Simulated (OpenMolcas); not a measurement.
# Os⁶⁺ among point charges: CASSCF and CASPT2 levels and susceptibility

Aim: the splitting of the states of Os⁶⁺ in the field of 2 point charges, its lowest levels with spin-orbit coupling and its magnetic susceptibility.

The numbers are computed with OpenMolcas 26.06 (state-averaged CASSCF and CASPT2, spin-orbit coupling by RASSI with atomic mean-field integrals), except any that are marked as measured or tabulated.

## 1. Starting point

| Item | Value |
| --- | --- |
| Species | Os⁶⁺ (osmium, Z = 76, 70 electrons) |
| Basis | ANO-RCC-VDZP [7s6p4d2f1g], 68 functions |
| Scalar Hamiltonian | DKH2, point nucleus |
| Inactive shells | 1s 2s 2p 3s 3p 3d 4s 4p 4d 4f 5s 5p |
| Active space | 2 electrons in 5 orbitals (5d) |
| Some configurations of this space | 5d2 |
| Orbitals | optimised for each spin and parity, averaged over all roots |

The outer shells:

5d2
```
5d [↑ ][↑ ][  ][  ][  ]
```

The ion sits among 2 point charges of -1 e arranged as a linear pair (D∞h), 1.82 Å from the ion.

The work runs as a chain of OpenMolcas steps in one folder; each step below is one input file. Labels, J, g values, rates, χT and fits are worked out afterwards by a script from the matrices that RASSI stores. The input lists half of the charges; inversion (Group=XYZ) makes the rest.

## 2. Basis and integrals

File a.inp:

```
&GATEWAY
Coord
1

Os 0.0 0.0 0.0
Basis=ANO-RCC-VDZP
Group=XYZ
NoMove
AngMom=0.0 0.0 0.0
AMFI
XField
1 Angstrom 0
0.000000 0.000000 1.820000 -1.000000
&SEWARD
```

Launch:

```sh
OMP_NUM_THREADS=1 MOLCAS_MEM=1689 MOLCAS_PROJECT=a pymolcas a.inp > a.log
```

Log:

```text
Basis set label: OS.ANO-RCC...7S6P4D2F1G.

      Electronic valence basis set:
      ------------------
      Associated Effective Charge  76.000000 au
      Associated Actual Charge     76.000000 au
      Nuclear Model: Point charge

      Shell  nPrim  nBasis  Cartesian Spherical Contaminant
         s      24       7        X
         p      21       6        X
         d      15       4                 X
         f      11       2                 X
         g       4       1                 X
                  Relativistic Douglas-Kroll-Hess integrals:
                    - DKH order of Hamiltonian: 2
                    - DKH order of Properties : 0
                  Atomic mean-field integrals
```

## 3. Reference wave functions, triplets of even parity, 10 roots

File a.inp:

```
&RASSCF
FileOrb=start.orb
Symmetry=1
Spin=3
nActEl=2 0 0
Inactive=15 19
Ras2=5 0
CIRoot=10 10 1
SDav=10
CIMx=300
Iter=120 100
PrWF=0.3
OrbListing=Nothing
MaxOrb=0
>>> COPY $Project.JobIph JOB001
```

start.orb holds the contracted functions of the basis, ordered by shell, or the orbitals of the step before.

Log:

```text
Wave function specifications:
      -----------------------------

      Number of closed shell electrons          68
      Number of electrons in active shells       2
      Max number of holes in RAS1 space          0
      Max nr of electrons in RAS3 space          0
      Number of inactive orbitals               34
      Number of active orbitals                  5
      Number of secondary orbitals              29
      Spin quantum number                      1.0
      State symmetry                             1
Orbital specifications:
      -----------------------

      Symmetry species                           1   2
                                                ag  au
      Frozen orbitals                            0   0
      Inactive orbitals                         15  19
      Active orbitals                            5   0
      RAS1 orbitals                              0   0
      RAS2 orbitals                              5   0
      RAS3 orbitals                              0   0
      Secondary orbitals                        16  13
      Deleted orbitals                           0   0
      Number of basis functions                 36  32
      Number of CSFs                            10
      Number of root(s) required                10
      Iter CI   SX   CI       RASSCF       Energy    max ROT     max BLB   max BLB  Level Ln srch  Step   QN
          iter iter root      energy       change     param      element    value   shift minimum  type update
 Nr of preliminary CI iterations:   1
      Total energies have been shifted. Add               -17000.00 au
        1   1    8    0  -232.70428521    0.00E+00   2.94E-01*  19  22 2  4.89E-01*  0.00   0.00    SX    NO
        2   1    7    0  -233.13384674   -4.30E-01*  3.08E-02   16  32 2 -2.40E-01*  0.00   0.00    SX    NO
        3   1    7    0  -233.15669028   -2.28E-02*  1.85E-02   10  26 2  1.38E-01*  0.00   0.00    SX    NO
        4   1    7    0  -233.16365089   -6.96E-03*  1.38E-02   16  32 2 -8.38E-02*  0.00   0.00    SX    NO
        5   1    7    0  -233.16627137   -2.62E-03*  5.37E-03   10  26 2  5.36E-02*  0.00   0.61    QN   YES
        6   1    6    0  -233.16803775   -1.77E-03*  1.68E-04   16  32 2  1.82E-03*  0.00   1.03    QN   YES
        7   1    3    0  -233.16803970   -1.95E-06*  2.60E-06   17  23 2  1.47E-05   0.00   1.00    QN   YES
        8   1    3    0  -233.16803970   -1.02E-10   3.67E-07   17  23 2  1.45E-06   0.00   1.06    QN   YES
      Convergence after  8 iterations
        9   1    3    0  -233.16803970   -1.46E-11   3.67E-07   19  25 2 -8.64E-08   0.00   1.06    QN   YES
      Natural orbitals and occupation numbers for root  1
      sym 1:   0.804088   0.195912  -0.000000   0.195912   0.804088
      Natural orbitals and occupation numbers for root  2
      sym 1:   0.500000   0.500000   0.000000   0.500000   0.500000
      Natural orbitals and occupation numbers for root  3
      sym 1:   0.500000   0.500000   0.000000   0.500000   0.500000
::    RASSCF root number  1 Total energy: -17233.20620518
::    RASSCF root number  2 Total energy: -17233.20582895
::    RASSCF root number  3 Total energy: -17233.20582895
::    RASSCF root number  4 Total energy: -17233.19127883
::    RASSCF root number  5 Total energy: -17233.19127883
::    RASSCF root number  6 Total energy: -17233.17800496
::    RASSCF root number  7 Total energy: -17233.17800496
::    RASSCF root number  8 Total energy: -17233.14236130
::    RASSCF root number  9 Total energy: -17233.09080253
::    RASSCF root number 10 Total energy: -17233.09080253
```

## 4. Reference wave functions, singlets of even parity, 15 roots

File a.inp:

```
&RASSCF
FileOrb=start.orb
Symmetry=1
Spin=1
nActEl=2 0 0
Inactive=15 19
Ras2=5 0
CIRoot=15 15 1
SDav=15
CIMx=300
Iter=120 100
PrWF=0.3
OrbListing=Nothing
MaxOrb=0
>>> COPY $Project.JobIph JOB002
```

Log:

```text
Wave function specifications:
      -----------------------------

      Number of closed shell electrons          68
      Number of electrons in active shells       2
      Max number of holes in RAS1 space          0
      Max nr of electrons in RAS3 space          0
      Number of inactive orbitals               34
      Number of active orbitals                  5
      Number of secondary orbitals              29
      Spin quantum number                      0.0
      State symmetry                             1
Orbital specifications:
      -----------------------

      Symmetry species                           1   2
                                                ag  au
      Frozen orbitals                            0   0
      Inactive orbitals                         15  19
      Active orbitals                            5   0
      RAS1 orbitals                              0   0
      RAS2 orbitals                              5   0
      RAS3 orbitals                              0   0
      Secondary orbitals                        16  13
      Deleted orbitals                           0   0
      Number of basis functions                 36  32
      Number of CSFs                            15
      Number of root(s) required                15
      Iter CI   SX   CI       RASSCF       Energy    max ROT     max BLB   max BLB  Level Ln srch  Step   QN
          iter iter root      energy       change     param      element    value   shift minimum  type update
 Nr of preliminary CI iterations:   1
      Total energies have been shifted. Add               -17000.00 au
        1   1    7    0  -233.10237922    0.00E+00  -7.16E-03   16  23 1 -3.95E-03*  0.00   0.00    SX    NO
        2   1    6    0  -233.10254382   -1.65E-04*  1.10E-03   19  25 2 -2.36E-03*  0.00   0.00    SX    NO
        3   1    6    0  -233.10254778   -3.95E-06*  3.41E-04   11  32 2 -1.58E-03*  0.00   0.00    SX    NO
        4   1    5    0  -233.10254877   -9.88E-07*  1.67E-04   11  32 2  1.02E-03*  0.00   0.00    SX    NO
        5   1    5    0  -233.10254915   -3.90E-07*  6.18E-05   10  26 2 -6.48E-04*  0.00   0.61    QN   YES
        6   1    2    0  -233.10254942   -2.61E-07*  3.90E-07    9  25 2  3.79E-07   0.00   1.00    QN   YES
        7   1    2    0  -233.10254942   -2.55E-11   7.88E-08   18  22 1 -5.91E-08   0.00   1.00    QN   YES
      Convergence after  7 iterations
        8   1    2    0  -233.10254942    1.46E-11   7.88E-08   19  25 2 -1.68E-08   0.00   1.00    QN   YES
      Natural orbitals and occupation numbers for root  1
      sym 1:   0.810120   0.135831   0.108098   0.135831   0.810120
      Natural orbitals and occupation numbers for root  2
      sym 1:   1.000000   0.000000  -0.000000   0.000000   1.000000
      Natural orbitals and occupation numbers for root  3
      sym 1:   1.000000   0.000000   0.000000   0.000000   1.000000
::    RASSCF root number  1 Total energy: -17233.16198443
::    RASSCF root number  2 Total energy: -17233.15893443
::    RASSCF root number  3 Total energy: -17233.15893443
::    RASSCF root number  4 Total energy: -17233.14723962
::    RASSCF root number  5 Total energy: -17233.14723962
::    RASSCF root number  6 Total energy: -17233.12024146
::    RASSCF root number  7 Total energy: -17233.12024146
::    RASSCF root number  8 Total energy: -17233.11423441
::    RASSCF root number  9 Total energy: -17233.11423441
::    RASSCF root number 10 Total energy: -17233.08571232
::    RASSCF root number 11 Total energy: -17233.08571232
::    RASSCF root number 12 Total energy: -17233.05789941
::    RASSCF root number 13 Total energy: -17233.05789941
::    RASSCF root number 14 Total energy: -17233.05188630
::    RASSCF root number 15 Total energy: -17232.95584720
```

## 5. RASSI: spin-orbit coupling between the states

File a.inp:

```
&RASSI
NrOfJobIphs=2 10 15
1 2 3 4 5 6 7 8 9 10
1 2 3 4 5 6 7 8 9 10 11 12 13 14 15
IphNames
JOB001
JOB002
EJob
SpinOrbit
DIPRint=1.0
SOCoupling=1000.0
Subsets=2
Property=9
'ANGMOM' 1 'ANGMOM' 2 'ANGMOM' 3 'MLTPL  1' 1 'MLTPL  1' 2 'MLTPL  1' 3
'AMFI' 1 'AMFI' 2 'AMFI' 3
SOProperty=3
'ANGMOM' 1 'ANGMOM' 2 'ANGMOM' 3
```

Log:

```text
SPIN-FREE ENERGIES:
  (Shifted by EMIN (a.u.) =     -17233.2062051786)

 SF State       Relative EMIN(au)   Rel lowest level(eV)    D:o, cm**(-1)      L_eff

     1             0.0000000000        0.0000000000              0.0000         2.4
     2             0.0003762333        0.0102378291             82.5737         3.0
     3             0.0003762333        0.0102378291             82.5737         3.0
     4             0.0149263476        0.4061666110           3275.9546         2.8
     5             0.0149263476        0.4061666110           3275.9546         2.8
     6             0.0282002157        0.7673669611           6189.2319         3.0
     7             0.0282002157        0.7673669611           6189.2319         3.0
    11             0.0442207485        1.2033078662           9705.3325         2.1
    12             0.0472707458        1.2863025233          10374.7295         4.0
    13             0.0472707458        1.2863025233          10374.7295         4.0
    14             0.0589655541        1.6045344669          12941.4432         2.2
    15             0.0589655541        1.6045344669          12941.4432         2.2
     8             0.0638438738        1.7372803090          14012.1107         1.9
    16             0.0859637141        2.3391918280          18866.8545         4.0
    17             0.0859637141        2.3391918280          18866.8545         4.0
    18             0.0919707728        2.5026522207          20185.2514         2.0
    19             0.0919707728        2.5026522207          20185.2514         2.0
    10             0.1154026452        3.1402659536          25327.9530         1.3
     9             0.1154026452        3.1402659536          25327.9530         1.3
    20             0.1204928636        3.2787778504          26445.1268         4.0
    21             0.1204928636        3.2787778504          26445.1268         4.0
    22             0.1483057685        4.0356055483          32549.3539         3.9
    23             0.1483057685        4.0356055483          32549.3539         3.9
    24             0.1543188818        4.1992306968          33869.0797         3.8
    25             0.2503579756        6.8125875736          54947.2244         0.6
     Dipole printing threshold changed to   1.00000000E+00
Eigenvalues of complex Hamiltonian:
   -----------------------------------
  (Shifted by EMIN (a.u.) =     -17233.2062051786)

 SO State       Relative EMIN(au)   Rel lowest level(eV)    D:o, cm**(-1)     J-value

     1            -0.0564333527        0.0000000000              0.0000         1.8
     2            -0.0536069030        0.0769116131            620.3340         1.1
     3            -0.0536069030        0.0769116131            620.3340         1.1
     4            -0.0431460623        0.3615655917           2916.2232         1.8
     5            -0.0431460623        0.3615655918           2916.2232         1.8
     6            -0.0075894490        1.3291103296          10719.9978         1.4
     7            -0.0075894490        1.3291103296          10719.9978         1.4
     8            -0.0041829301        1.4218064298          11467.6422         2.4
     9            -0.0041829301        1.4218064296          11467.6422         2.4
    10             0.0028668294        1.6136401577          13014.8856         2.8
    11             0.0059437949        1.6973686543          13690.2015         2.3
    12             0.0059437949        1.6973686542          13690.2015         2.3
    13             0.0172210926        2.0042395596          16165.2822         1.6
    14             0.0172210926        2.0042395596          16165.2822         1.6
    15             0.0203336883        2.0889376029          16848.4180         2.6
    16             0.0298916666        2.3490234422          18946.1518         2.8
    17             0.0298916666        2.3490234420          18946.1518         2.8
    18             0.0443524998        2.7425227602          22119.9378         3.1
    19             0.0443524998        2.7425227601          22119.9378         3.1
    20             0.0458146292        2.7823093268          22440.8381         2.8
    21             0.0458146292        2.7823093268          22440.8381         2.8
    22             0.0471190263        2.8178037803          22727.1202         2.0
    23             0.0588330387        3.1365582965          25298.0488         3.0
    24             0.0588330387        3.1365582964          25298.0488         3.0
    25             0.0646045231        3.2936083868          26564.7432         2.7
    26             0.0672611159        3.3658979609          27147.7979         1.6
    27             0.0672611159        3.3658979609          27147.7979         1.6
    28             0.0815383678        3.7544017773          30281.2925         1.8
    29             0.0815383678        3.7544017773          30281.2925         1.8
    30             0.0817404323        3.7599002310          30325.6405         1.8
    31             0.0817404323        3.7599002311          30325.6405         1.8
    32             0.1007412552        4.2769389623          34495.8391         2.8
    33             0.1007412552        4.2769389623          34495.8391         2.8
    34             0.1030358912        4.3393791902          34999.4535         1.3
    35             0.1105730492        4.5444757062          36653.6685         2.4
    36             0.1218549546        4.8514719931          39129.7605         2.4
    37             0.1218549546        4.8514719931          39129.7605         2.4
    38             0.1264699628        4.9770527643          40142.6377         3.3
    39             0.1264699629        4.9770527644          40142.6377         3.3
    40             0.1542623988        5.7333234727          46242.3724         1.5
    41             0.1542623988        5.7333234728          46242.3724         1.5
Weights of the five most important spin-orbit-free states for each spin-orbit state.

 SO State  Total energy (au)           Spin-free states, spin, and weights
 -------------------------------------------------------------------------------------------------------
    1        -0.056433       1 1.0  0.4778    5 1.0  0.1725    4 1.0  0.1725   11 0.0  0.1690    8 1.0  0.0028
    2        -0.053607       2 1.0  0.4053    3 1.0  0.4053    6 1.0  0.0558    7 1.0  0.0551   19 0.0  0.0323
    3        -0.053607       2 1.0  0.4053    3 1.0  0.4053    7 1.0  0.0558    6 1.0  0.0551   18 0.0  0.0323
    4        -0.043146       4 1.0  0.3030    6 1.0  0.1558    7 1.0  0.1558    1 1.0  0.1097    5 1.0  0.1090
    5        -0.043146       5 1.0  0.3030    7 1.0  0.1558    6 1.0  0.1558    1 1.0  0.1097    4 1.0  0.1090
    6        -0.007589       3 1.0  0.6437    2 1.0  0.2501    6 1.0  0.0520    7 1.0  0.0520   16 0.0  0.0015
    7        -0.007589       2 1.0  0.6437    3 1.0  0.2501    7 1.0  0.0520    6 1.0  0.0520   17 0.0  0.0015
    8        -0.004183       1 1.0  0.7480    7 1.0  0.0925    6 1.0  0.0925   15 0.0  0.0306   14 0.0  0.0245
    9        -0.004183       1 1.0  0.7480    6 1.0  0.0925    7 1.0  0.0925   14 0.0  0.0306   15 0.0  0.0245
   10         0.002867       4 1.0  0.5000    5 1.0  0.5000   10 1.0  0.0000    9 1.0  0.0000    3 1.0  0.0000
   11         0.005944       5 1.0  0.2814    4 1.0  0.2814    6 1.0  0.2048    7 1.0  0.1421    2 1.0  0.0440
   12         0.005944       5 1.0  0.2814    4 1.0  0.2814    7 1.0  0.2048    6 1.0  0.1421    3 1.0  0.0440
```

These steps took 3.4 s in all on 1 thread of Intel Xeon 6975P-C (Granite Rapids), shared host.

States without spin-orbit coupling:

| state | degeneracy | E (cm-1) | free-ion L (%) |
| --- | --- | --- | --- |
| 3Sigma | 1 | 0 | F (64) |
| 3Phi | 2 | 83 | F (100) |
| 3Pi | 2 | 3276 | F (88) |
| 3Delta | 2 | 6189 | F (100) |
| 1Sigma | 1 | 9705 | D (89) |
| 1Gamma | 2 | 10375 | G (100) |
| 1Pi | 2 | 12941 | D (94) |
| 3Sigma | 1 | 14012 | P (64) |
| 1Phi | 2 | 18867 | G (100) |
| 1Delta | 2 | 20185 | D (98) |
| 3Pi | 2 | 25328 | P (88) |
| 1Delta | 2 | 26445 | G (98) |
| 1Pi | 2 | 32549 | G (94) |
| 1Sigma | 1 | 33869 | G (91) |
| 1Sigma | 1 | 54947 | S (89) |

With spin-orbit coupling:

| E (cm-1) | Degeneracy | 2S+1 | g |
| --- | --- | --- | --- |
| 0.0 | 1 | 3 |  |
| 620.3 | 2 | 3 | 0.00 0.00 2.40 |
| 2916 | 2 | 3 | 0.00 0.00 1.66 |
| 10720 | 2 | 3 | 0.00 0.00 6.21 |
| 11468 | 2 | 3 | 0.00 0.00 3.14 |
| 13015 | 1 | 3 |  |
| 13690 | 2 | 3 | 0.00 0.00 4.96 |
| 16165 | 2 | 3 | 0.00 0.00 9.20 |
| 16848 | 1 | 3 |  |
| 18946 | 2 | 3 | 0.00 0.00 1.47 |
| 22120 | 2 | 3 | 0.00 0.00 4.63 |
| 22441 | 2 | 3 | 0.00 0.00 7.34 |
| 22727 | 1 | 3 |  |
| 25298 | 2 | 3 | 0.00 0.00 3.20 |
| 26565 | 1 | 1 |  |
| 27148 | 2 | 1 | 0.00 0.00 8.80 |
| 30281 | 2 | 1 | 0.00 0.00 4.59 |
| 30326 | 2 | 3 | 0.00 0.00 2.33 |
| 34496 | 2 | 1 | 0.00 0.00 6.45 |
| 34999 | 1 | 3 |  |
| 36654 | 1 | 3 |  |
| 39130 | 2 | 3 | 0.00 0.00 2.11 |
| 40143 | 2 | 1 | 0.00 0.00 4.15 |
| 46242 | 2 | 3 | 0.00 0.00 5.28 |

Principal g values are given for doublets only; a zero marks a field direction without first-order Zeeman splitting.

Powder χT (cm³ K/mol): 0.00 at 2 K, 0.00 at 5 K, 0.00 at 10 K, 0.00 at 20 K, 0.01 at 50 K, 0.02 at 100 K, 0.03 at 150 K, 0.04 at 200 K, 0.05 at 250 K, 0.07 at 300 K.

(Part 1 of 2 ends here.)
